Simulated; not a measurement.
# GeCF (quartet): PBE, BLYP, r2SCAN, B97M-V, PBE0, B3LYP, wB97M-V, B2PLYP over vertical spin and charge gaps, def2-QZVPP, part 2 of 3

Gaussian basis; def2-QZVPP, all electrons in the functionals, frozen cores in the correlation of double hybrids and RPA. The steps go on from the part before.

## (14) B97M-V, charge 0, quartet

Contents of in.yaml:

```yaml
crystal:
  periodic: [false, false, false]
  atoms:
    - {symbol: F, position_ang: [0.000000, -0.250506, 2.139158]}
    - {symbol: C, position_ang: [0.000000, 0.590237, 1.148055]}
    - {symbol: Ge, position_ang: [0.000000, -0.032075, -0.749305]}
basis:
  gaussian: {orbitals: "def2-QZVPP.json"}
magnetization: {spin_polarized: true, initial_magnetization: 3}
hamiltonian: {xc: {name: B97M-V}}
```

Command:

```bash
$ dft run in.yaml --threads 1 --pin off --events-out ev --progress --plain --max-ram 2393MiB
```

The log of the run, shortened:

```text
Functional definition: B97M-V
  name "B97M-V"
  cite "Mardirossian & Head-Gordon, J. Chem. Phys. 142, 074111 (2015) doi:10.1063/1.4907719"
  cite "Becke, J. Chem. Phys. 107, 8554 (1997) doi:10.1063/1.475007"
  cite "Vydrov & Van Voorhis, J. Chem. Phys. 133, 244103 (2010) doi:10.1063/1.3521275"
  # Of w^i u^j: cxij and so on, Table III.
[...]
  gx(w, u) = cx00 + cx01*u + cx02*u^2 + (cx10 + cx11*u)*w
[...]
  gos(w, u) = cos00 + cos01*u + cos03*u^3 + cos10*w + cos32*w^3*u^2
[...]
      + integral(e_c_pw_mod_opposite_spin*gos(b97_w_opposite, b97_u_opposite)) + vv10(b, c)
855 factors; their error is unknown
[...]
mean field -60258.42329446 eV, -2214.4562114450 hartree, gradient 5.0e-5 eV, S^2 3.757887; 5 other end points of the search recorded, 0 dependent functions left out
reference -60258.42334572 eV, -2214.4562133289 hartree; 25, 22 occupied and 178, 181 virtual orbitals, 855 factors
Total energy: -60258.42334572 eV, -2214.4562133289 hartree
```

Wall time 19 s (1 thread of Intel Xeon 6975P-C, shared host); peak memory 0.5 GiB.

From the report: ⟨S²⟩ of the determinant 3.758 (pure quartet: 3.75).

## (15) B97M-V, charge 0, sextet

Changes to in.yaml since step 14:

```diff
@@ -8,3 +8,3 @@
   gaussian: {orbitals: "def2-QZVPP.json"}
-magnetization: {spin_polarized: true, initial_magnetization: 3}
+magnetization: {spin_polarized: true, initial_magnetization: 5}
 hamiltonian: {xc: {name: B97M-V}}
```

Same command.

The log of the run, shortened:

```text
Functional definition: B97M-V
  name "B97M-V"
  cite "Mardirossian & Head-Gordon, J. Chem. Phys. 142, 074111 (2015) doi:10.1063/1.4907719"
  cite "Becke, J. Chem. Phys. 107, 8554 (1997) doi:10.1063/1.475007"
  cite "Vydrov & Van Voorhis, J. Chem. Phys. 133, 244103 (2010) doi:10.1063/1.3521275"
  # Of w^i u^j: cxij and so on, Table III.
[...]
  gx(w, u) = cx00 + cx01*u + cx02*u^2 + (cx10 + cx11*u)*w
[...]
  gos(w, u) = cos00 + cos01*u + cos03*u^3 + cos10*w + cos32*w^3*u^2
[...]
      + integral(e_c_pw_mod_opposite_spin*gos(b97_w_opposite, b97_u_opposite)) + vv10(b, c)
855 factors; their error is unknown
[...]
mean field -60254.03361219 eV, -2214.2948935970 hartree, gradient 6.2e-5 eV, S^2 8.758019; 0 other end points of the search recorded, 0 dependent functions left out
reference -60254.03366471 eV, -2214.2948955271 hartree; 26, 21 occupied and 177, 182 virtual orbitals, 855 factors
Total energy: -60254.03366471 eV, -2214.2948955271 hartree
```

Run time: 8.5 s. Hardware: 1 thread of Intel Xeon 6975P-C, shared host; peak memory 0.34 GiB.

From the report: ⟨S²⟩ of the determinant 8.758 (pure sextet: 8.75).

From charge 0, quartet: +4.390 eV.

## (16) B97M-V, charge 1, triplet

Changes to in.yaml since step 15:

```diff
@@ -8,3 +8,4 @@
   gaussian: {orbitals: "def2-QZVPP.json"}
-magnetization: {spin_polarized: true, initial_magnetization: 5}
+total_charge: 1
+magnetization: {spin_polarized: true, initial_magnetization: 2}
 hamiltonian: {xc: {name: B97M-V}}
```

Launched as before.

The log of the run, shortened:

```text
Functional definition: B97M-V
  name "B97M-V"
  cite "Mardirossian & Head-Gordon, J. Chem. Phys. 142, 074111 (2015) doi:10.1063/1.4907719"
  cite "Becke, J. Chem. Phys. 107, 8554 (1997) doi:10.1063/1.475007"
  cite "Vydrov & Van Voorhis, J. Chem. Phys. 133, 244103 (2010) doi:10.1063/1.3521275"
  # Of w^i u^j: cxij and so on, Table III.
[...]
  gx(w, u) = cx00 + cx01*u + cx02*u^2 + (cx10 + cx11*u)*w
[...]
  gos(w, u) = cos00 + cos01*u + cos03*u^3 + cos10*w + cos32*w^3*u^2
[...]
      + integral(e_c_pw_mod_opposite_spin*gos(b97_w_opposite, b97_u_opposite)) + vv10(b, c)
855 factors; their error is unknown
[...]
mean field -60250.98511455 eV, -2214.1828633753 hartree, gradient 5.1e-5 eV, S^2 2.018268; 0 other end points of the search recorded, 0 dependent functions left out
reference -60250.98516989 eV, -2214.1828654090 hartree; 24, 22 occupied and 179, 181 virtual orbitals, 855 factors
Total energy: -60250.98516989 eV, -2214.1828654090 hartree
```

Run time: 9 s. Hardware: 1 thread of Intel Xeon 6975P-C, shared host; peak memory 0.34 GiB.

From the report: ⟨S²⟩ of the determinant 2.018 (pure triplet: 2.00).

From charge 0, quartet: +7.438 eV.

## (17) B97M-V, charge 1, quintet

Changes to in.yaml since step 16:

```diff
@@ -9,3 +9,3 @@
 total_charge: 1
-magnetization: {spin_polarized: true, initial_magnetization: 2}
+magnetization: {spin_polarized: true, initial_magnetization: 4}
 hamiltonian: {xc: {name: B97M-V}}
```

The command is unchanged.

The log of the run, shortened:

```text
Functional definition: B97M-V
  name "B97M-V"
  cite "Mardirossian & Head-Gordon, J. Chem. Phys. 142, 074111 (2015) doi:10.1063/1.4907719"
  cite "Becke, J. Chem. Phys. 107, 8554 (1997) doi:10.1063/1.475007"
  cite "Vydrov & Van Voorhis, J. Chem. Phys. 133, 244103 (2010) doi:10.1063/1.3521275"
  # Of w^i u^j: cxij and so on, Table III.
[...]
  gx(w, u) = cx00 + cx01*u + cx02*u^2 + (cx10 + cx11*u)*w
[...]
  gos(w, u) = cos00 + cos01*u + cos03*u^3 + cos10*w + cos32*w^3*u^2
[...]
      + integral(e_c_pw_mod_opposite_spin*gos(b97_w_opposite, b97_u_opposite)) + vv10(b, c)
855 factors; their error is unknown
[...]
mean field -60246.97478512 eV, -2214.0354864868 hartree, gradient 8.0e-5 eV, S^2 6.008605; 5 other end points of the search recorded, 0 dependent functions left out
reference -60246.97484416 eV, -2214.0354886567 hartree; 25, 21 occupied and 178, 182 virtual orbitals, 855 factors
Total energy: -60246.97484416 eV, -2214.0354886567 hartree
```

Wall time 22 s (1 thread of Intel Xeon 6975P-C, shared host); peak memory 0.5 GiB.

From the report: ⟨S²⟩ of the determinant 6.009 (pure quintet: 6.00).

From charge 0, quartet: +11.449 eV.

## (18) PBE0, charge 0, quartet

Changes to in.yaml since step 17:

```diff
@@ -8,4 +8,4 @@
   gaussian: {orbitals: "def2-QZVPP.json"}
-total_charge: 1
-magnetization: {spin_polarized: true, initial_magnetization: 4}
-hamiltonian: {xc: {name: B97M-V}}
+magnetization: {spin_polarized: true, initial_magnetization: 3}
+hamiltonian: {xc: {name: PBE0}}
+output: {orbitals: {seedname: orbitals}}
```

Launched as before.

The log of the run, shortened:

```text
Functional definition: PBE0
  name "PBE0"
  cite "Adamo & Barone, J. Chem. Phys. 110, 6158 (1999) doi:10.1063/1.478522"
  cite "Perdew, Burke & Ernzerhof, Phys. Rev. Lett. 77, 3865 (1996) doi:10.1103/PhysRevLett.77.3865"
  parent pbe
[...]
902 factors; their error is unknown
[...]
mean field -60259.22700401 eV, -2214.4857472264 hartree, gradient 3.5e-5 eV, S^2 3.756757; 1 other end points of the search recorded, 0 dependent functions left out
reference -60259.22703097 eV, -2214.4857482172 hartree; 25, 22 occupied and 178, 181 virtual orbitals, 902 factors
Total energy: -60259.22703097 eV, -2214.4857482172 hartree
```

Run time: 6.5 s. Hardware: 1 thread of Intel Xeon 6975P-C, shared host; peak memory 0.46 GiB.

From the report: ⟨S²⟩ of the determinant 3.757 (pure quartet: 3.75).

## (19) PBE0, charge 0, sextet

Changes to in.yaml since step 18:

```diff
@@ -8,3 +8,3 @@
   gaussian: {orbitals: "def2-QZVPP.json"}
-magnetization: {spin_polarized: true, initial_magnetization: 3}
+magnetization: {spin_polarized: true, initial_magnetization: 5}
 hamiltonian: {xc: {name: PBE0}}
```

Same command.

The log of the run, shortened:

```text
Functional definition: PBE0
  name "PBE0"
  cite "Adamo & Barone, J. Chem. Phys. 110, 6158 (1999) doi:10.1063/1.478522"
  cite "Perdew, Burke & Ernzerhof, Phys. Rev. Lett. 77, 3865 (1996) doi:10.1103/PhysRevLett.77.3865"
  parent pbe
[...]
902 factors; their error is unknown
[...]
mean field -60255.22396157 eV, -2214.3386381301 hartree, gradient 2.3e-5 eV, S^2 8.756329; 0 other end points of the search recorded, 0 dependent functions left out
reference -60255.22398938 eV, -2214.3386391519 hartree; 26, 21 occupied and 177, 182 virtual orbitals, 902 factors
Total energy: -60255.22398938 eV, -2214.3386391519 hartree
```

Run time: 4.8 s. Hardware: 1 thread of Intel Xeon 6975P-C, shared host; peak memory 0.45 GiB.

From the report: ⟨S²⟩ of the determinant 8.756 (pure sextet: 8.75).

From charge 0, quartet: +4.003 eV.

## (20) PBE0, charge 1, triplet

Changes to in.yaml since step 19:

```diff
@@ -8,3 +8,4 @@
   gaussian: {orbitals: "def2-QZVPP.json"}
-magnetization: {spin_polarized: true, initial_magnetization: 5}
+total_charge: 1
+magnetization: {spin_polarized: true, initial_magnetization: 2}
 hamiltonian: {xc: {name: PBE0}}
```

The command is unchanged.

The log of the run, shortened:

```text
Functional definition: PBE0
  name "PBE0"
  cite "Adamo & Barone, J. Chem. Phys. 110, 6158 (1999) doi:10.1063/1.478522"
  cite "Perdew, Burke & Ernzerhof, Phys. Rev. Lett. 77, 3865 (1996) doi:10.1103/PhysRevLett.77.3865"
  parent pbe
[...]
902 factors; their error is unknown
[...]
mean field -60251.64197995 eV, -2214.2070027335 hartree, gradient 4.6e-5 eV, S^2 2.022253; 0 other end points of the search recorded, 0 dependent functions left out
reference -60251.64200928 eV, -2214.2070038111 hartree; 24, 22 occupied and 179, 181 virtual orbitals, 902 factors
Total energy: -60251.64200928 eV, -2214.2070038111 hartree
```

Run time: 6 s. Hardware: 1 thread of Intel Xeon 6975P-C, shared host; peak memory 0.45 GiB.

From the report: ⟨S²⟩ of the determinant 2.022 (pure triplet: 2.00).

From charge 0, quartet: +7.585 eV.

## (21) PBE0, charge 1, quintet

Changes to in.yaml since step 20:

```diff
@@ -9,3 +9,3 @@
 total_charge: 1
-magnetization: {spin_polarized: true, initial_magnetization: 2}
+magnetization: {spin_polarized: true, initial_magnetization: 4}
 hamiltonian: {xc: {name: PBE0}}
```

Launched as before.

The log of the run, shortened:

```text
Functional definition: PBE0
  name "PBE0"
  cite "Adamo & Barone, J. Chem. Phys. 110, 6158 (1999) doi:10.1063/1.478522"
  cite "Perdew, Burke & Ernzerhof, Phys. Rev. Lett. 77, 3865 (1996) doi:10.1103/PhysRevLett.77.3865"
  parent pbe
[...]
902 factors; their error is unknown
[...]
mean field -60247.87945009 eV, -2214.0687323115 hartree, gradient 1.6e-5 eV, S^2 6.006440; 1 other end points of the search recorded, 0 dependent functions left out
reference -60247.87948217 eV, -2214.0687334904 hartree; 25, 21 occupied and 178, 182 virtual orbitals, 902 factors
Total energy: -60247.87948217 eV, -2214.0687334904 hartree
```

Run time: 6.5 s. Hardware: 1 thread of Intel Xeon 6975P-C, shared host; peak memory 0.46 GiB.

From the report: ⟨S²⟩ of the determinant 6.006 (pure quintet: 6.00).

From charge 0, quartet: +11.348 eV.

## (22) B3LYP, charge 0, quartet

Changes to in.yaml since step 21:

```diff
@@ -8,5 +8,3 @@
   gaussian: {orbitals: "def2-QZVPP.json"}
-total_charge: 1
-magnetization: {spin_polarized: true, initial_magnetization: 4}
-hamiltonian: {xc: {name: PBE0}}
-output: {orbitals: {seedname: orbitals}}
+magnetization: {spin_polarized: true, initial_magnetization: 3}
+hamiltonian: {xc: {name: B3LYP}}
```

Same command.

The log of the run, shortened:

```text
Functional definition: B3LYP
  name "B3LYP"
  cite "Stephens, Devlin, Chabalowski & Frisch, J. Phys. Chem. 98, 11623 (1994) doi:10.1021/j100096a001"
  cite "Becke, Phys. Rev. A 38, 3098 (1988) doi:10.1103/PhysRevA.38.3098"
  cite "Lee, Yang & Parr, Phys. Rev. B 37, 785 (1988) doi:10.1103/PhysRevB.37.785"
  cite "Vosko, Wilk & Nusair, Can. J. Phys. 58, 1200 (1980) doi:10.1139/p80-159"
[...]
902 factors; their error is unknown
[...]
mean field -60271.53708285 eV, -2214.9381342797 hartree, gradient 5.7e-5 eV, S^2 3.755374; 1 other end points of the search recorded, 0 dependent functions left out
reference -60271.53727326 eV, -2214.9381412772 hartree; 25, 22 occupied and 178, 181 virtual orbitals, 902 factors
Total energy: -60271.53727326 eV, -2214.9381412772 hartree
```

It took 6 s on 1 thread of Intel Xeon 6975P-C, shared host; peak memory 0.46 GiB.

From the report: ⟨S²⟩ of the determinant 3.755 (pure quartet: 3.75).

## (23) B3LYP, charge 0, sextet

Changes to in.yaml since step 22:

```diff
@@ -8,3 +8,3 @@
   gaussian: {orbitals: "def2-QZVPP.json"}
-magnetization: {spin_polarized: true, initial_magnetization: 3}
+magnetization: {spin_polarized: true, initial_magnetization: 5}
 hamiltonian: {xc: {name: B3LYP}}
```

The command is unchanged.

The log of the run, shortened:

```text
Functional definition: B3LYP
  name "B3LYP"
  cite "Stephens, Devlin, Chabalowski & Frisch, J. Phys. Chem. 98, 11623 (1994) doi:10.1021/j100096a001"
  cite "Becke, Phys. Rev. A 38, 3098 (1988) doi:10.1103/PhysRevA.38.3098"
  cite "Lee, Yang & Parr, Phys. Rev. B 37, 785 (1988) doi:10.1103/PhysRevB.37.785"
  cite "Vosko, Wilk & Nusair, Can. J. Phys. 58, 1200 (1980) doi:10.1139/p80-159"
[...]
902 factors; their error is unknown
[...]
mean field -60267.10588523 eV, -2214.7752907705 hartree, gradient 1.6e-5 eV, S^2 8.755920; 0 other end points of the search recorded, 0 dependent functions left out
reference -60267.10607795 eV, -2214.7752978531 hartree; 26, 21 occupied and 177, 182 virtual orbitals, 902 factors
Total energy: -60267.10607795 eV, -2214.7752978531 hartree
```

It took 4.7 s on 1 thread of Intel Xeon 6975P-C, shared host; peak memory 0.45 GiB.

From the report: ⟨S²⟩ of the determinant 8.756 (pure sextet: 8.75).

From charge 0, quartet: +4.431 eV.

## (24) B3LYP, charge 1, triplet

Changes to in.yaml since step 23:

```diff
@@ -8,3 +8,4 @@
   gaussian: {orbitals: "def2-QZVPP.json"}
-magnetization: {spin_polarized: true, initial_magnetization: 5}
+total_charge: 1
+magnetization: {spin_polarized: true, initial_magnetization: 2}
 hamiltonian: {xc: {name: B3LYP}}
```

The command is unchanged.

The log of the run, shortened:

```text
Functional definition: B3LYP
  name "B3LYP"
  cite "Stephens, Devlin, Chabalowski & Frisch, J. Phys. Chem. 98, 11623 (1994) doi:10.1021/j100096a001"
  cite "Becke, Phys. Rev. A 38, 3098 (1988) doi:10.1103/PhysRevA.38.3098"
  cite "Lee, Yang & Parr, Phys. Rev. B 37, 785 (1988) doi:10.1103/PhysRevB.37.785"
  cite "Vosko, Wilk & Nusair, Can. J. Phys. 58, 1200 (1980) doi:10.1139/p80-159"
[...]
902 factors; their error is unknown
[...]
mean field -60264.01309334 eV, -2214.6616327650 hartree, gradient 3.1e-5 eV, S^2 2.015524; 0 other end points of the search recorded, 0 dependent functions left out
reference -60264.01329532 eV, -2214.6616401875 hartree; 24, 22 occupied and 179, 181 virtual orbitals, 902 factors
Total energy: -60264.01329532 eV, -2214.6616401875 hartree
```

It took 5.5 s on 1 thread of Intel Xeon 6975P-C, shared host; peak memory 0.45 GiB.

From the report: ⟨S²⟩ of the determinant 2.016 (pure triplet: 2.00).

From charge 0, quartet: +7.524 eV.

## (25) B3LYP, charge 1, quintet

Changes to in.yaml since step 24:

```diff
@@ -9,3 +9,3 @@
 total_charge: 1
-magnetization: {spin_polarized: true, initial_magnetization: 2}
+magnetization: {spin_polarized: true, initial_magnetization: 4}
 hamiltonian: {xc: {name: B3LYP}}
```

Launched as before.

The log of the run, shortened:

```text
Functional definition: B3LYP
  name "B3LYP"
  cite "Stephens, Devlin, Chabalowski & Frisch, J. Phys. Chem. 98, 11623 (1994) doi:10.1021/j100096a001"
  cite "Becke, Phys. Rev. A 38, 3098 (1988) doi:10.1103/PhysRevA.38.3098"
  cite "Lee, Yang & Parr, Phys. Rev. B 37, 785 (1988) doi:10.1103/PhysRevB.37.785"
  cite "Vosko, Wilk & Nusair, Can. J. Phys. 58, 1200 (1980) doi:10.1139/p80-159"
[...]
902 factors; their error is unknown
[...]
mean field -60259.91273173 eV, -2214.5109472553 hartree, gradient 3.0e-5 eV, S^2 6.005882; 1 other end points of the search recorded, 0 dependent functions left out
reference -60259.91293499 eV, -2214.5109547247 hartree; 25, 21 occupied and 178, 182 virtual orbitals, 902 factors
Total energy: -60259.91293499 eV, -2214.5109547247 hartree
```

It took 6 s on 1 thread of Intel Xeon 6975P-C, shared host; peak memory 0.45 GiB.

From the report: ⟨S²⟩ of the determinant 6.006 (pure quintet: 6.00).

From charge 0, quartet: +11.624 eV.

(Part 2 of 3 ends here.)
